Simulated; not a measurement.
## Molecular dynamics of TiH8N2F6

Input:

```yaml
crystal:
  lattice:
    - [5.9792, 0.0, 0.0]
    - [-2.9896, 5.178139, 0.0]
    - [0.0, 0.0, 4.74902]
  atoms:
    - { symbol: Ti, position: [4.179e-05, 0.00839919, 0.02206863] }
    - { symbol: H, position: [0.720382, 0.34394788, 0.84135809] }
    - { symbol: H, position: [0.2792849, 0.45871238, 0.21222846] }
    - { symbol: H, position: [0.69078825, 0.53603023, 0.64558335] }
    - { symbol: H, position: [0.48511954, 0.26435639, 0.605804] }
    - { symbol: H, position: [0.74556625, 0.32152159, 0.39968037] }
    - { symbol: H, position: [0.42417167, 0.77104561, 0.39382671] }
    - { symbol: H, position: [0.08655042, 0.5654032, 0.42361402] }
    - { symbol: H, position: [0.2510599, 0.71752421, 0.10675859] }
    - { symbol: "N", position: [0.65859883, 0.37192135, 0.61604553] }
    - { symbol: "N", position: [0.29492433, 0.63542209, 0.3207282] }
    - { symbol: F, position: [0.25275207, 0.13983341, 0.26785274] }
    - { symbol: F, position: [0.78635573, 0.11129006, 0.15440099] }
    - { symbol: F, position: [0.85506302, 0.70649337, 0.1983026] }
    - { symbol: F, position: [0.11486967, 0.29308164, 0.79469497] }
    - { symbol: F, position: [0.28128465, 0.89762188, 0.90327165] }
    - { symbol: F, position: [0.76065885, 0.82624208, 0.69218146] }
basis:
  ecutwfc: 420.0
kpoints:
  mp_grid: { grid: [2, 2, 2] }
hamiltonian:
  xc: pbe
scf:
  occupations: { method: fermi_dirac, width: 0.05 }
  lower_state_search: "off"
md:
  timestep: 0.75
  n_steps: 300
  ensemble: nvt_langevin
  temperature: 650.0
  initial_velocities: maxwell_boltzmann
  seed: 474351
  friction: 0.05
```

Launched with:

```bash
$ dft run input.yaml --threads 1 --pin off --max-ram 3072MiB --backend cpu --events-out ev --progress --plain --runs-dir out
```

It goes on from the last frame of an earlier run, with new velocities.

Output, in part (step lines):

```
md step     0: t =     0.00 fs  T =   611.8 K  F+E_penalty+E_count = -8251.03410310 eV  E_kin = 1.344304 eV  (10 SCF iters)
md step     1: t =     0.75 fs  T =   938.9 K  F+E_penalty+E_count = -8251.87997994 eV  E_kin = 2.063125 eV  (9 SCF iters)
md step     2: t =     1.50 fs  T =  1467.9 K  F+E_penalty+E_count = -8253.39853127 eV  E_kin = 3.225524 eV  (10 SCF iters)
md step     3: t =     2.25 fs  T =  1958.4 K  F+E_penalty+E_count = -8254.37145973 eV  E_kin = 4.303473 eV  (10 SCF iters)
md step     4: t =     3.00 fs  T =  1834.6 K  F+E_penalty+E_count = -8254.40152116 eV  E_kin = 4.031322 eV  (10 SCF iters)
md step     5: t =     3.75 fs  T =  1358.9 K  F+E_penalty+E_count = -8253.54205597 eV  E_kin = 2.986006 eV  (8 SCF iters)
md step     6: t =     4.50 fs  T =  1145.4 K  F+E_penalty+E_count = -8252.63104941 eV  E_kin = 2.516911 eV  (9 SCF iters)
md step     7: t =     5.25 fs  T =  1097.9 K  F+E_penalty+E_count = -8252.77150222 eV  E_kin = 2.412558 eV  (8 SCF iters)
[... lines left out ...]
md step   299: t =   224.25 fs  T =   471.6 K  F+E_penalty+E_count = -8254.84187081 eV  E_kin = 1.036321 eV  (8 SCF iters)
md step   300: t =   225.00 fs  T =   507.3 K  F+E_penalty+E_count = -8254.89979690 eV  E_kin = 1.114734 eV  (9 SCF iters)
```

The steps, from the saved trajectory:

```tsv
time (fs)	T (K)	potential energy less start (eV)
0.0	612	0.000
7.5	1359	-3.242
15.0	1130	-3.168
22.5	1217	-4.174
30.0	792	-3.637
37.5	857	-3.906
45.0	543	-3.667
52.5	1060	-4.279
60.0	821	-4.113
67.5	557	-4.310
75.0	456	-4.501
82.5	539	-4.475
90.0	410	-4.195
97.5	515	-4.414
105.0	485	-4.475
112.5	713	-4.683
120.0	621	-4.341
127.5	491	-3.997
135.0	487	-4.265
142.5	547	-4.137
150.0	858	-4.456
157.5	640	-4.065
165.0	766	-4.488
172.5	766	-4.491
180.0	469	-4.246
187.5	647	-4.302
195.0	794	-4.530
202.5	504	-4.336
210.0	513	-4.222
217.5	717	-4.310
225.0	507	-3.866
```

The run went to its last step. A run of 0.23 ps of so small a system gives no equilibrium averages. Limits of this set-up: coarse k mesh.

Mean squared displacements from the first frame to the last, about the centre of mass: Ti 0.01 Å², H 0.98 Å², N 0.15 Å², F 0.32 Å².

Last frame:

```xyz
17
Lattice="5.9792 0.0000 0.0000 -2.9896 5.1781 0.0000 0.0000 0.0000 4.7490" Properties=species:S:1:pos:R:3
Ti -0.143 -0.001 -0.152
H 3.887 1.132 2.320
H 0.440 2.534 1.394
H 3.273 2.873 2.864
H 2.725 1.495 3.436
H 2.340 1.822 1.852
H 0.672 4.190 1.856
H -0.911 3.473 1.845
H -0.036 3.835 0.305
N 3.126 1.868 2.528
N -0.013 3.510 1.346
F 1.233 0.696 1.029
F 4.157 0.572 0.902
F 2.998 3.716 0.844
F 0.066 1.654 3.802
F -1.827 4.544 3.335
F 1.488 4.400 3.453
```

Run time: 14 min on 1 thread of Arm Neoverse V1, with other jobs on the host, peak memory 0.43 GiB.
